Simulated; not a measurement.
# CH9Al2NSi: single points with varied inputs, part 2 of 2

Gaussian basis; the settings change from run to run.

### Step 9. PBE0-DH/def2-TZVPP

Options: high accuracy.

The input, in.yaml:

```yaml
crystal:
  periodic: [false, false, false]
  atoms:
    - {symbol: N, position_ang: [-1.147290, 0.646816, 0.622452]}
    - {symbol: Si, position_ang: [0.341423, 0.653097, 1.678341]}
    - {symbol: C, position_ang: [1.249739, -0.704004, 0.857498]}
    - {symbol: Al, position_ang: [-0.302730, -0.948940, -0.438973]}
    - {symbol: Al, position_ang: [-0.028006, -0.170269, -2.895893]}
    - {symbol: H, position_ang: [-2.014463, 0.405709, 1.087898]}
    - {symbol: H, position_ang: [-1.311705, 1.492646, 0.089383]}
    - {symbol: H, position_ang: [-0.144968, 0.422719, 3.063774]}
    - {symbol: H, position_ang: [0.906297, 2.023781, 1.562504]}
    - {symbol: H, position_ang: [2.195669, -0.398197, 0.409264]}
    - {symbol: H, position_ang: [1.420524, -1.574875, 1.492524]}
    - {symbol: H, position_ang: [-1.289170, -2.154747, -0.057460]}
    - {symbol: H, position_ang: [-0.543523, 1.281238, -3.363790]}
    - {symbol: H, position_ang: [0.655304, -1.004175, -4.078722]}
basis:
  gaussian: {orbitals: def2-TZVPP}
hamiltonian: {xc: {name: PBE0-DH}}
accuracy: high
output: {forces: true}
```

Run with:

```
$ dft run in.yaml --threads 4 --pin off --events-out ev --progress --plain --max-ram 10444MiB
```

Log:

```text
Functional definition: PBE0-DH
  name "PBE0-DH"
  cite "Brémond & Adamo, J. Chem. Phys. 135, 024106 (2011) doi:10.1063/1.3604569"
  cite "Perdew, Burke & Ernzerhof, Phys. Rev. Lett. 77, 3865 (1996) doi:10.1103/PhysRevLett.77.3865"
  parameter a = 1/2
  parameter c = 1/8
  exchange = (1 - a)*pbe_x + a*exact_x
  correlation = (1 - c)*pbe_c + c*(mp2_os + mp2_ss)
5519 factors; integrals over basis functions are off by at most 2.3e-8 eV
mean field evaluation 1: about -23723.0713 eV, gradient 5.9e1 eV
mean field evaluation 2: about -23723.2007 eV, gradient 5.9e1 eV
mean field evaluation 4: about -23730.4590 eV, gradient 4.3e0 eV
mean field evaluation 8: about -23730.5125 eV, gradient 4.0e-1 eV
mean field evaluation 16: about -23730.5129 eV, gradient 7.7e-5 eV
mean field -23730.51292584 eV, -872.0802649051 hartree, gradient 8.5e-8 eV, S^2 0.000000; 0 other end points of the search recorded, 0 dependent functions left out
17 core orbitals not correlated: weight in the atoms' cores, before any rotation towards them, 1.000 or more for the frozen orbitals, at most 0.000 for the correlated occupied ones
reference -23730.51292851 eV, -872.0802650033 hartree; 14, 14 occupied and 283, 283 virtual orbitals, 5519 factors
second order -22.92682172 eV of doubles, -0.00000000 eV of singles
the calculation of the forces begins
Total energy: -23733.37878122 eV, -872.1855831480 hartree
Atom 0 at    -1.147290     0.646816     0.622452 Å, force    -0.058694     0.054633     0.024995 eV/Å
Atom 1 at     0.341423     0.653097     1.678341 Å, force    -0.050660     0.022945    -0.002459 eV/Å
Atom 2 at     1.249739    -0.704004     0.857498 Å, force     0.035492    -0.018019     0.018550 eV/Å
Atom 3 at    -0.302730    -0.948940    -0.438973 Å, force    -0.019967    -0.001679     0.080812 eV/Å
Atom 4 at    -0.028006    -0.170269    -2.895893 Å, force     0.009275     0.030075    -0.109214 eV/Å
Atom 5 at    -2.014463     0.405709     1.087898 Å, force     0.167231     0.058753    -0.091858 eV/Å
Atom 6 at    -1.311705     1.492646     0.089383 Å, force     0.022550    -0.164892     0.115496 eV/Å
Atom 7 at    -0.144968     0.422719     3.063774 Å, force     0.038031     0.016372    -0.101646 eV/Å
Atom 8 at     0.906297     2.023781     1.562504 Å, force    -0.039317    -0.101697     0.008361 eV/Å
Atom 9 at     2.195669    -0.398197     0.409264 Å, force    -0.117888    -0.032448     0.058158 eV/Å
Atom 10 at     1.420524    -1.574875     1.492524 Å, force    -0.023040     0.113436    -0.072300 eV/Å
Atom 11 at    -1.289170    -2.154747    -0.057460 Å, force     0.046602     0.055682    -0.016308 eV/Å
Atom 12 at    -0.543523     1.281238    -3.363790 Å, force     0.029439    -0.080930     0.022234 eV/Å
Atom 13 at     0.655304    -1.004175    -4.078722 Å, force    -0.039055     0.047768     0.065181 eV/Å
Dipole moment:    -0.226332     0.448431     0.583809 e Å
```

Run time: 2.9 min. Hardware: 4 threads of Arm Neoverse N1, shared host; peak memory 3.1 GiB.

Largest force 0.203 eV/Å, dipole 3.70 D.

### Step 10. wB97X-V/STO-3G

Set apart from the defaults: a point charge of -1.00 e beside it, relativity set to scalar.

Changes to in.yaml since step 9:

```diff
@@ -18,5 +18,4 @@
 basis:
-  gaussian: {orbitals: def2-TZVPP}
-hamiltonian: {xc: {name: PBE0-DH}}
-accuracy: high
+  gaussian: {orbitals: STO-3G, point_charges: [{charge: -1.00, position_ang: [5.371, 0.358, 0.424]}]}
+hamiltonian: {xc: {name: wB97X-V}, pseudopotentials: {relativity: scalar}}
 output: {forces: true}
```

Launched as before.

Log:

```text
Functional definition: wB97X-V
  name "wB97X-V"
  cite "Mardirossian & Head-Gordon, Phys. Chem. Chem. Phys. 16, 9904 (2014) doi:10.1039/C3CP54374A"
  cite "Becke, J. Chem. Phys. 107, 8554 (1997) doi:10.1063/1.475007"
  cite "Vydrov & Van Voorhis, J. Chem. Phys. 133, 244103 (2010) doi:10.1063/1.3521275"
  parameter omega = 0.3/bohr
  parameter cx = 0.167
  parameter cx1 = 0.603
  parameter cx2 = 1.194
  parameter css0 = 0.556
  parameter css1 = -0.257
  parameter cos0 = 1.219
  parameter cos1 = -1.850
  parameter b = 6.0
  parameter c = 0.01
  exchange = spin_sum(e_x_unif_sr(omega)*poly(b97_u_x, 1 - cx, cx1, cx2)) + cx*exact_x_sr(omega) + exact_x_lr(omega)
  correlation = spin_sum(e_c_pw_same_spin*poly(b97_u_same, css0, css1))
      + integral(e_c_pw_opposite_spin*poly(b97_u_opposite, cos0, cos1)) + vv10(b, c)
549 factors; integrals over basis functions are off by at most 1.3e-4 eV
255 factors; integrals over basis functions are off by at most 3.0e-6 eV
mean field evaluation 1: about -23488.2162 eV, gradient 2.4e1 eV
mean field evaluation 2: about -23490.4558 eV, gradient 9.6e0 eV
mean field evaluation 4: about -23490.7555 eV, gradient 6.3e-1 eV
mean field evaluation 8: about -23490.6866 eV, gradient 1.5e-2 eV
mean field -23490.68657969 eV, -863.2668092443 hartree, gradient 1.0e-5 eV, S^2 0.000000; 0 other end points of the search recorded, 0 dependent functions left out
the calculation of the forces begins
reference -23490.68657808 eV, -863.2668091853 hartree; 31, 31 occupied and 15, 15 virtual orbitals, 549 factors
Total energy: -23490.68657808 eV, -863.2668091853 hartree
Relativity: scalar
Atom 0 at    -1.147290     0.646816     0.622452 Å, force     2.018046    -1.977952    -0.548838 eV/Å
Atom 1 at     0.341423     0.653097     1.678341 Å, force     0.773720     1.118567     1.416368 eV/Å
Atom 2 at     1.249739    -0.704004     0.857498 Å, force    -1.619716    -0.516605    -1.323512 eV/Å
Atom 3 at    -0.302730    -0.948940    -0.438973 Å, force     0.056569     0.219918    -1.343899 eV/Å
Atom 4 at    -0.028006    -0.170269    -2.895893 Å, force    -0.020947    -0.187923     1.284125 eV/Å
Atom 5 at    -2.014463     0.405709     1.087898 Å, force    -1.313793    -0.194299     0.705669 eV/Å
Atom 6 at    -1.311705     1.492646     0.089383 Å, force    -0.316570     1.300398    -0.703745 eV/Å
Atom 7 at    -0.144968     0.422719     3.063774 Å, force     0.185735     0.242718    -0.957801 eV/Å
Atom 8 at     0.906297     2.023781     1.562504 Å, force    -0.576171    -0.898145     0.124436 eV/Å
Atom 9 at     2.195669    -0.398197     0.409264 Å, force     0.094650     0.075229     0.082837 eV/Å
Atom 10 at     1.420524    -1.574875     1.492524 Å, force     0.041744     0.094887     0.101210 eV/Å
Atom 11 at    -1.289170    -2.154747    -0.057460 Å, force     1.029932     1.376116    -0.418422 eV/Å
Atom 12 at    -0.543523     1.281238    -3.363790 Å, force     0.536137    -1.620326     0.389064 eV/Å
Atom 13 at     0.655304    -1.004175    -4.078722 Å, force    -0.831149     0.932546     1.192874 eV/Å
Dipole moment:    -0.108405     0.526208     0.624158 e Å
```

It took 6.5 s on 4 threads of Arm Neoverse N1, shared host.

Largest force 2.879 eV/Å, dipole 3.96 D.

### Step 11. All runs side by side

```tsv
level	charge	multiplicity	geometry	functions	energy (eV)	time
revPBE/6-31G	0	1	relaxed	75	-23736.838	2.3 s
wB97X/STO-3G	0	1	relaxed	46	-23461.701	6 s
rPW86-PBE/6-31G	0	1	relaxed	75	-23771.371	2.7 s
BHLYP/aug-pcseg-2	0	1	relaxed	449	-23746.499	70 s
B2PLYP/pcseg-2	0	1	shaken	288	-23723.841	57 s
B2PLYP/def2-mTZVP	0	3	shaken	131	-23730.029	21 s
BLYP/6-31++G**	0	1	shaken	161	-23743.722	4.1 s
PBE0-DH/def2-TZVPP	0	1	relaxed	314	-23733.379	2.9 min
wB97X-V/STO-3G	0	1	relaxed, point charge	46	-23490.687	6.5 s
```

### Step 12. What came out

The summary covers parts 1 to 2.

| quantity | value |
| --- | --- |
| runs | 9 |
| quickest | revPBE/6-31G, 2.3 s |
| slowest | PBE0-DH/def2-TZVPP, 2.9 min |
| spread of total energies, same state and geometry | 309.7 eV |
| dipole, same state and geometry | 3.70 to 4.12 D |

**Reading.** Run time spans a factor of 76, from revPBE/6-31G to PBE0-DH/def2-TZVPP. The jobs differ in tasks and options as well as level. Total energies at one charge and spin differ by 310 eV between levels, so only differences within one level mean anything. At the PBE0-D4/def2-TZVP geometry and in the same state, the sound runs without point charges leave forces up to 2.95 eV/Å (wB97X/STO-3G). At that geometry and state the dipole changes by 11 % between the lowest and highest value.
